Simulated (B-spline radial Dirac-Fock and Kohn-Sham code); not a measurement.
**An X-ray data sheet for U⁵⁰⁺, step by step**

What does theory give for the U⁵⁰⁺ ion? The session works out its X-ray form factor and Compton profile and the binding energy of each subshell.

Program: B-spline radial Dirac-Fock and Kohn-Sham code, version 2. Model: a free atom or ion on a radial basis; each step names its model. All values are calculated, but those marked as tabulated.

## (1) What is computed

Uranium as U⁵⁰⁺, 1s2 2s2 2p6 3s2 3p6 3d10 4s2 4p6 4d6.

```yaml
nuclear_charge: 92
electrons: 42
mass_number: 238
nuclear_rms_radius: 5.8571 fm
```

## (2) Scattering by the electron cloud

Model: Dirac-Fock average of configuration, finite nucleus; form factor of the spherical density, Waller-Hartree incoherent function, impulse-approximation Compton profiles.

Recorded inputs:

```ini
task = scatter
Z = 92
charge = 50
configuration = 1s2 2s2 2p6 3s2 3p6 3d10 4s2 4p6 4d6
mass_number = 238
rms_radius = 5.8571  # fm
s = [0.0, 0.05, 0.1, 0.15, 0.2, 0.25, 0.3, 0.35, 0.4, 0.45, 0.5, 0.6, 0.7, 0.8, 0.9, 1.0, 1.1, 1.2, 1.4, 1.6, 1.8, 2.0, 2.5, 3.0, 3.5, 4.0, 5.0, 6.0]  # 1/A
pz = [0, 0.1, 0.2, 0.3, 0.4, 0.5, 0.6, 0.8, 1.0, 1.2, 1.4, 1.6, 1.8, 2.0, 2.5, 3.0, 4.0, 5.0, 7.0, 10.0, 15.0, 20.0, 30.0, 40.0, 60.0, 100.0]  # a.u.
photon_energy = [1000, 2000, 5000, 8047.8, 30000, 50000, 100000, 500000]  # eV
```

## (3) Hole states by ΔSCF

Model: Dirac-Fock average of configuration, Delta-SCF, finite nucleus, first-order Breit with its frequency dependence, self-energy and vacuum polarisation.

Recorded inputs:

```ini
task = binding
```

Before running it: what results should come out? Wanted: rms radius of the electron cloud; form factor halves at; Compton profile at zero; deepest level listed, K; least bound, N4,5.

The runs gave:

| quantity | value |
| --- | --- |
| rms radius of the electron cloud | 0.217 bohr |
| form factor halves at | 1.7 1/Å |
| Compton profile at zero | 1.639 1/a.u. |
| deepest level listed, K (1s) | 118143.5 eV |
| least bound, N4,5 (4d) | 2889.6 eV |
| ionisation energy, NIST (theoretical) | 2867.00 eV |

What this shows: f falls from 42 to half of that at s = 1.7 1/Å. Incoherent scattering outweighs coherent from 500 keV on, among the energies asked. For K (1s), relaxation takes off 70.7 eV, Breit terms shift it by -481.95 and QED by -256.15 eV. NIST's ionisation energy differs by -22.59 eV from the least binding energy; the calculation averages open shells over their j components and terms. The Hartree-Fock and Dirac-Fock values hold no electron correlation.
